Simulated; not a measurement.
# CaMnO3: magnetic states

The task, for CaMnO3: find which magnetic order is lowest.

Computed with an electronic-structure code (DFT PBE, scalar-relativistic, plane waves, PAW for the base; runs at other levels say so in their headings and inputs, unless a step's input says otherwise).

## 1. Starting point

Symmetry: Pm-3m, No. 221, cubic system. The conventional cell has a = 3.802 Å, b = 3.802 Å, c = 3.802 Å, α = 90.00°, β = 90.00°, γ = 90.00°. Ca (site symmetry m-3m) is surrounded by 12 O at 2.69 Å. Mn (site symmetry m-3m) is surrounded by 6 O at 1.90 Å. O (site symmetry 4/mmm) has 2 Mn at 1.90 Å and 4 Ca at 2.69 Å as nearest neighbours.

As a file:

```xyz
5
Lattice="3.8017 0.0000 0.0000 0.0000 3.8017 0.0000 0.0000 0.0000 3.8017" Properties=species:S:1:pos:R:3 pbc="T T T"
Ca    1.9009    1.9009    1.9009
Mn    0.0000    0.0000    0.0000
O     1.9009    0.0000    0.0000
O     0.0000    1.9009    0.0000
O     0.0000    0.0000    1.9009
```

Source of the structure: the Materials Project (structure only). It is taken as it stands there.

## 2. The base run, which the others are set against

Input file input.yaml:

```yaml
crystal:
  lattice:
    - [3.801716, 0.0, 0.0]
    - [0.0, 3.801716, 0.0]
    - [0.0, 0.0, 3.801716]
  atoms:
    - { symbol: Ca, position: [0.5, 0.5, 0.5] }
    - { symbol: Mn, position: [0.0, 0.0, 0.0], spin: 2.61 }
    - { symbol: O, position: [0.5, 0.0, 0.0] }
    - { symbol: O, position: [0.0, 0.5, 0.0] }
    - { symbol: O, position: [0.0, 0.0, 0.5] }
basis:
  ecutwfc: 420
kpoints:
  mp_grid: { grid: [10, 10, 10] }
hamiltonian:
  xc: pbe
scf:
  occupations: { method: gaussian, width: 0.1 }
output:
  forces: true
  stress: true
  eigenvalues: true
  populations: true
magnetization:
  spin_polarized: true
```

Its results, from an earlier run: -1484.3249 eV/atom at zero smearing, pressure -4.68 GPa, largest force 0.000 eV/Å, no gap on the mesh, site moments Mn +2.35, O +0.08 (×3) μB, in 13 SCF cycles and 13 s.

## 3. Magnetic start with U = 2 eV: ferromagnetic

input.yaml, as its differences from that of step 2:

```diff
@@ -7,3 +7,3 @@
     - { symbol: Ca, position: [0.5, 0.5, 0.5] }
-    - { symbol: Mn, position: [0.0, 0.0, 0.0], spin: 2.61 }
+    - { symbol: Mn, position: [0.0, 0.0, 0.0], spin: 4.0 }
     - { symbol: O, position: [0.5, 0.0, 0.0] }
@@ -17,4 +17,5 @@
   xc: pbe
+  hubbard: { sites: [{ species: Mn, l: d, u_eff: 2.0 }] }
 scf:
-  occupations: { method: gaussian, width: 0.1 }
+  occupations: { method: gaussian, width: 0.05 }
 output:
```

Command:

```
$ dft run input.yaml --threads 1 --pin off --max-ram 2560MiB --backend cpu --events-out ev --progress --plain --runs-dir out
```

The program printed:

```text
Warning: RAYON_NUM_THREADS=1 ignored (pool sized by the plan → 1); use --threads N
Ca: projections on atomic orbitals take those of the free atom [Ne] 3s2 3p6 4s2, of charge +0.00 (hamiltonian.pseudopotentials.projection_atoms); the dataset's partial waves leave at most 2.9e-7 of an orbital's norm unspanned inside its sphere
Mn: projections on atomic orbitals take those of the free atom [Ne] 3s2 3p6 3d5 4s2, of charge +0.00 (hamiltonian.pseudopotentials.projection_atoms); the dataset's partial waves leave at most 9.0e-7 of an orbital's norm unspanned inside its sphere
O: projections on atomic orbitals take those of the free atom [He] 2s2 2p4, of charge +0.00 (hamiltonian.pseudopotentials.projection_atoms); the dataset's partial waves leave at most 1.9e-8 of an orbital's norm unspanned inside its sphere
Engine: dft, x86_64-unknown-linux-gnu
Pseudopotentials: kind: paw
Pseudopotential: Ca, paw, valence charge 10, recommended cutoff 420 eV (normal), Ca.paw
Pseudopotential: Mn, paw, valence charge 15, recommended cutoff 420 eV (normal), Mn.paw
Pseudopotential: O, paw, valence charge 6, recommended cutoff 420 eV (normal), O.paw
Functional definition: PBE
  parameter kappa = 0.804
  parameter beta = 0.06672455060314922
  exchange = pbe_x(kappa = kappa, mu = beta*pi^2/3)
  correlation = pbe_c(beta = beta)
Crystal: 5 atoms, lattice volume = 54.946 Å³
Basis set: ecut = 420 eV, 1045 PW (Γ), exchange–correlation on 54×54×54 points (8 copies of the dense FFT grid, shifted against one another)
Bands: 29, of which v1, the nominal top of the filled ones, is band 22 counted from 1 (21 counted from 0)
Symmetry: 48 space group operations
Space group: Pm-3m (ITA 221), of the structure as read, at distance tolerance 3.8e-5 Å
Magnetic group: BNS 221.92 (UNI 1594), of the structure as read, at distance tolerance 3.8e-5 Å
k-points: 56 of 1000
Non-local potential: Ca, projectors of the file, l = 0: 3, l = 1: 2, l = 2: 2
Non-local potential: Mn, projectors of the file, l = 0: 3, l = 1: 2, l = 2: 3, l = 3: 1
Non-local potential: O, projectors of the file, l = 0: 2, l = 1: 2, l = 2: 1
PAW form: soft (Blöchl's): semilocal exchange-correlation on the pseudo side does not see the compensation charge
PAW one-centre angular grid: Ca, 110 points (default); XC on 64 Gauss nodes
PAW one-centre angular grid: Mn, 590 points (default); XC on 64 Gauss nodes
PAW one-centre angular grid: O, 110 points (default); XC on 64 Gauss nodes
Initial density: superposition of atomic densities (chi_scale 0.1, normalization cell, long waves kept (reshape's long-wave potential 0.00 eV rms))
Starting moments: Σ|m| = 4 μB on 1 of 5 sites
Initial wavefunctions: pseudopotential atomic-orbital guess
Functional: x = pbe(κ = 0.804, μ = 0.2195149727645171), c = pbe(β = 0.06672455060314922)
SCF iter   1: F=—  HF=-7420.592950 eV  |F-HF|=—  |Δ(HF+E_count)|=         —  Δρ=7.96e-2 (↑6.71e-2 ↓7.96e-2)  dr2=9.98e0  dr2_m=2.05e-1  M=3.553 μB ∫|m|=3.875 μB  β_m=0.30  ethr=3.10e-3  ⟨swp⟩=7.5  Hψ=15341  notcnv=0
preconditioner: auto → Kerker (q_TF=auto, 2.619 Å⁻¹)  [metal: Δε(μ)=0.006 eV  Ē_g=12.829 eV  σ=0.050 eV  W_gap=0.07  n_scr=18 (ndim 8)  ℏωp=28.8 eV  f_vac=0.000  D(μ)=3.43/eV (n_scr^D=32)]
spin=Collinear: Kerker preconditioning applied to the charge; magnetization (m = ρ↑ − ρ↓) channel mixes plain (no charge-response kernel on spin).
SCF iter   2: F=—  HF=-7419.782223 eV  |F-HF|=—  |Δ(HF+E_count)|=   8.11e-1  Δρ=5.74e-2 (↑5.74e-2 ↓2.69e-2)  dr2=1.72e0  dr2_m=5.43e-1  M=3.000 μB ∫|m|=3.512 μB  β_m=0.30  ethr=3.10e-3  ⟨swp⟩=3.0  Hψ=7380  notcnv=0  defer=266
SCF iter   3: F=—  HF=-7419.932903 eV  |F-HF|=—  |Δ(HF+E_count)|=   1.51e-1  Δρ=3.35e-2 (↑3.35e-2 ↓1.97e-2)  dr2=6.09e-1  dr2_m=2.18e-1  M=3.109 μB ∫|m|=3.571 μB  β_m=0.30  ethr=3.10e-3  ⟨swp⟩=2.3  Hψ=4631  notcnv=0  defer=278
SCF iter   4: F=—  HF=-7420.045101 eV  |F-HF|=—  |Δ(HF+E_count)|=   1.12e-1  Δρ=2.24e-2 (↑1.08e-2 ↓2.24e-2)  dr2=3.15e-1  dr2_m=5.72e-2  M=3.251 μB ∫|m|=3.653 μB  β_m=1.00  ethr=1.42e-3  ⟨swp⟩=3.2  Hψ=6666  notcnv=0  defer=295
SCF iter   5: F=—  HF=-7420.119116 eV  |F-HF|=—  |Δ(HF+E_count)|=   7.40e-2  Δρ=1.59e-2 (↑1.59e-2 ↓6.41e-3)  dr2=2.02e-1  dr2_m=2.63e-2  M=3.102 μB ∫|m|=3.507 μB  β_m=0.30  ethr=7.32e-4  ⟨swp⟩=3.1  Hψ=6407  notcnv=0  defer=300
SCF iter   6: F=—  HF=-7420.145862 eV  |F-HF|=—  |Δ(HF+E_count)|=   2.67e-2  Δρ=5.39e-3 (↑5.39e-3 ↓4.49e-3)  dr2=3.61e-3  dr2_m=1.14e-2  M=3.187 μB ∫|m|=3.540 μB  β_m=1.00  ethr=4.70e-4  ⟨swp⟩=2.1  Hψ=3872  notcnv=0  defer=304
SCF iter   7: F=—  HF=-7420.169446 eV  |F-HF|=—  |Δ(HF+E_count)|=   2.36e-2  Δρ=4.17e-3 (↑4.17e-3 ↓9.03e-4)  dr2=6.61e-3  dr2_m=2.96e-3  M=3.166 μB ∫|m|=3.494 μB  β_m=0.30  ethr=8.39e-6  ⟨swp⟩=2.0  Hψ=5633  notcnv=0  defer=304
SCF iter   8: F=—  HF=-7420.183034 eV  |F-HF|=—  |Δ(HF+E_count)|=   1.36e-2  Δρ=2.89e-3 (↑2.89e-3 ↓2.49e-3)  dr2=2.44e-4  dr2_m=3.55e-3  M=3.172 μB ∫|m|=3.480 μB  β_m=0.30  ethr=8.39e-6  ⟨swp⟩=2.0  Hψ=5270  notcnv=0  defer=303
Mixer restart at iter 8: flushing history
spin-set hold released at iteration 8 (site moments contracting): the magnetisation degrees of freedom join the quasi-Newton model from the next iteration; the mixer history was flushed
SCF iter   9: F=—  HF=-7420.191937 eV  |F-HF|=—  |Δ(HF+E_count)|=   8.90e-3  Δρ=3.92e-3 (↑3.92e-3 ↓2.56e-3)  dr2=1.33e-3  dr2_m=5.18e-3  M=3.149 μB ∫|m|=3.448 μB  β_m=0.64  ethr=5.68e-7  ⟨swp⟩=2.1  Hψ=5533  notcnv=0  defer=300
SCF iter  10: F=—  HF=-7420.209031 eV  |F-HF|=—  |Δ(HF+E_count)|=   1.71e-2  Δρ=4.68e-3 (↑6.29e-4 ↓4.68e-3)  dr2=1.01e-2  dr2_m=2.82e-3  M=3.142 μB ∫|m|=3.396 μB  β_m=0.70  ethr=5.68e-7  ⟨swp⟩=2.9  Hψ=6101  notcnv=0  defer=300
SCF iter  11: F=—  HF=-7420.213024 eV  |F-HF|=—  |Δ(HF+E_count)|=   3.99e-3  Δρ=4.19e-3 (↑4.19e-3 ↓1.05e-3)  dr2=9.37e-3  dr2_m=2.30e-3  M=3.069 μB ∫|m|=3.298 μB  β_m=0.75  ethr=5.68e-7  ⟨swp⟩=2.6  Hψ=6237  notcnv=0  defer=298
SCF iter  12: F=—  HF=-7420.212318 eV  |F-HF|=—  |Δ(HF+E_count)|=   7.06e-4  Δρ=1.55e-3 (↑1.55e-3 ↓5.48e-4)  dr2=7.39e-4  dr2_m=4.92e-4  M=3.080 μB ∫|m|=3.301 μB  β_m=0.78  ethr=5.68e-7  ⟨swp⟩=2.1  Hψ=5810  notcnv=0  defer=298
SCF iter  13: F=—  HF=-7420.212339 eV  |F-HF|=—  |Δ(HF+E_count)|=   2.13e-5  Δρ=4.23e-4 (↑4.23e-4 ↓2.07e-4)  dr2=5.44e-5  dr2_m=4.12e-5  M=3.081 μB ∫|m|=3.297 μB  β_m=0.89  ethr=5.68e-7  ⟨swp⟩=2.4  Hψ=4628  notcnv=0  defer=297
SCF iter  14: F=—  HF=-7420.212345 eV  |F-HF|=—  |Δ(HF+E_count)|=   6.18e-6  Δρ=1.42e-4 (↑1.42e-4 ↓4.21e-5)  dr2=1.09e-5  dr2_m=2.60e-6  M=3.081 μB ∫|m|=3.295 μB  β_m=0.84  ethr=1.27e-7  ⟨swp⟩=1.5  Hψ=3166  notcnv=0  defer=297
SCF iter  15: F=—  HF=-7420.212344 eV  |F-HF|=—  |Δ(HF+E_count)|=   1.01e-6  Δρ=2.63e-5 (↑2.63e-5 ↓1.25e-5)  dr2=3.62e-7  dr2_m=1.26e-7  M=3.081 μB ∫|m|=3.295 μB  β_m=0.81  ethr=2.54e-8  ⟨swp⟩=1.9  Hψ=3941  notcnv=0  defer=297
iter 16 met the thresholds in force, and the SCF goes on: an eigenvalue changes by 0.60 meV, over its tolerance of 0.50 meV (output.eigenvalues, Limitations)
SCF iter  16: F=-7420.212344 eV  HF=-7420.212344 eV  |F-HF|=1.09e-8  |Δ(HF+E_count)|=   1.10e-9  Δρ=3.19e-6 (↑3.02e-6 ↓3.19e-6)  dr2=1.54e-8  dr2_m=3.54e-10  M=3.081 μB ∫|m|=3.295 μB  β_m=0.90  ethr=2.33e-10  ⟨swp⟩=7.8  Hψ=14239  notcnv=0
SCF iter  17: F=-7420.212344 eV  HF=-7420.212344 eV  |F-HF|=1.97e-9  |Δ(HF+E_count)|=  1.26e-10  Δρ=1.61e-6 (↑1.61e-6 ↓5.70e-7)  dr2=2.06e-9  dr2_m=2.34e-10  M=3.081 μB ∫|m|=3.295 μB  ethr=3.59e-11  ⟨swp⟩=1.9  Hψ=7269  notcnv=0
SCF 1 converged in 17 iterations: F = -7420.212344 eV  dr2 = 2.06e-9
SCF converged after 17 iterations
an eigenvalue changed by more than its tolerance at an iteration that met the thresholds in force, so the SCF went on 1 time: the last check found none over its tolerance
Magnetization: 3.0811 μB (23.0406 up, 19.9594 down)
Absolute magnetization: 3.3134 μB (∫|ρ↑−ρ↓|, with the PAW one-centre terms)
Spin contamination: 0.0642 ħ² per cell (⟨S²⟩ above its minimum at these occupations)
Per-site moments (μB) at R_I (Å): [(0.01015424834393899, 1.1088904050449762), (2.50732961643098, 0.784103925), (0.050702930025843106, 0.784103925), (0.05070293002584319, 0.784103925), (0.050702930025843126, 0.784103925)]
Free energy (F): -7420.212344 eV
Harris-Foulkes:  -7420.212344 eV  (|F-HF|=1.97e-9)
Internal energy: -7420.211118 eV  (E = F + TS)
E sigma→0 (E₀):  -7420.211731 eV
Entropy (-TS):   -0.001226 eV (-0.245 meV/atom)
Fermi energy:    9.709884 eV
--- Per-component energies (eV) ---
  E_band       = -396.829819
  E_kinetic    = 1102.243621
  E_local      = -3823.277750  (includes V_loc(G=0)·N_el)
  E_nonlocal   = 444.203912
  E_hartree    = 1471.031618
  E_xc         = -473.095659
  E_vxc        = -600.301017  (∫ρ·V_xc dr)
  E_hubbard    = 1.376006  (on-site DFT+U / exact-exchange correction)
  E_vhub       = -2.330233  (the Hubbard potential's part of the band-sum identity)
  E_paw        = -2626.859183  (= ΣΔE_a)
  E_vpaw       = -459.436970  (= ΣTr[D̂ρ^β])
  E_aug_tail   = 0.007410  (compensation charges beyond the density's cutoff)
  E_ewald      = -3515.841093
  E_smearing   = -0.001226  (= −TS)
  E_closure    = 0.000000  (closes the sum)
  Σ components = -7420.212344   (vs F -7420.212344, Δ=0.00e0)
--- Forces (eV/Å), atoms counted from 1 ---
  atom   1  Ca     0.00000000    -0.00000000    -0.00000000
  atom   2  Mn    -0.00000000    -0.00000000     0.00000000
  atom   3  O      0.00000000    -0.00000000    -0.00000000
  atom   4  O      0.00000000     0.00000000    -0.00000000
  atom   5  O      0.00000000     0.00000000     0.00000000
  max |Σ_I F_I| component: 1.76e-29 eV/Å
--- Stress (GPa, compression-positive) ---
       -3.472642       0.000000      -0.000000
        0.000000      -3.472642       0.000000
        0.000000       0.000000      -3.472642
  P = ⅓ Tr σ = -3.4726 GPa (-34.726 kbar)
--- Band table (eV; the first three rows and the last of 112) ---
  k-point 0 ↑: bands = ["-71.9277", "-40.6086", "-40.6086", "-40.6086", "-29.2802", "-10.2451", "-10.2451", "-10.2451", "-8.6412", "-7.0756", "-7.0756", "5.5539", "5.5539", "5.5539", "6.0728", "6.0728", "6.0728", "8.3553", "8.3553", "8.3553", "8.9711", "8.9711", "8.9711", "9.3073", "9.3073", "14.6666", "14.6666", "15.4861", "16.2509"]
  k-point 1 ↑: bands = ["-71.9277", "-40.6091", "-40.6086", "-40.6086", "-29.2793", "-10.2904", "-10.2436", "-10.2436", "-8.5639", "-7.0715", "-7.0704", "5.3615", "5.4917", "5.4917", "6.0524", "6.0524", "6.0758", "8.2652", "8.3277", "8.4158", "8.4158", "8.9844", "8.9844", "9.3090", "10.0102", "14.7848", "14.8137", "15.7124", "16.2521"]
  k-point 2 ↑: bands = ["-71.9277", "-40.6103", "-40.6085", "-40.6085", "-29.2771", "-10.3976", "-10.2397", "-10.2397", "-8.3622", "-7.0664", "-7.0608", "4.8925", "5.3427", "5.3427", "5.9996", "5.9996", "6.0836", "7.6703", "8.0473", "8.5300", "8.5300", "9.0514", "9.0514", "9.3124", "10.8032", "15.1123", "15.1877", "16.2552", "16.3268"]
  k-point 55 ↓: bands = ["-68.6954", "-37.4682", "-37.4682", "-37.4682", "-29.2472", "-10.3263", "-10.3263", "-10.3263", "-7.0087", "-7.0087", "-7.0087", "3.5037", "4.8280", "4.8280", "5.3841", "5.3841", "5.3841", "9.8043", "9.8043", "9.8043", "12.9088", "12.9088", "12.9088", "15.5267", "15.5267", "15.8031", "15.8031", "15.8031", "17.1458"]
Occupation matrices written to <dir>
--- Löwdin populations: 5 sites ---
  site symbol       q [e]    m [muB]
     0     Ca      8.3045     0.0163
     1     Mn     13.6415     2.7675
     2      O      6.8977     0.0883
     3      O      6.8977     0.0883
     4      O      6.8977     0.0883
  spilling = 0.008390 (of n_electrons = 43.000000)
```

It took 21 s on 1 thread of AMD EPYC 7B13 (Zen 3), shared host; peak memory 0.54 GiB.

Read-out: -1484.0423 eV/atom at zero smearing, pressure -3.47 GPa and no gap on the mesh. Site moments in spheres: Mn +2.51, O +0.05 (×3) μB; cell moment 3.08 μB. The log warns that the count of filled bands differs between k-points.

[end of part 1 of 4]
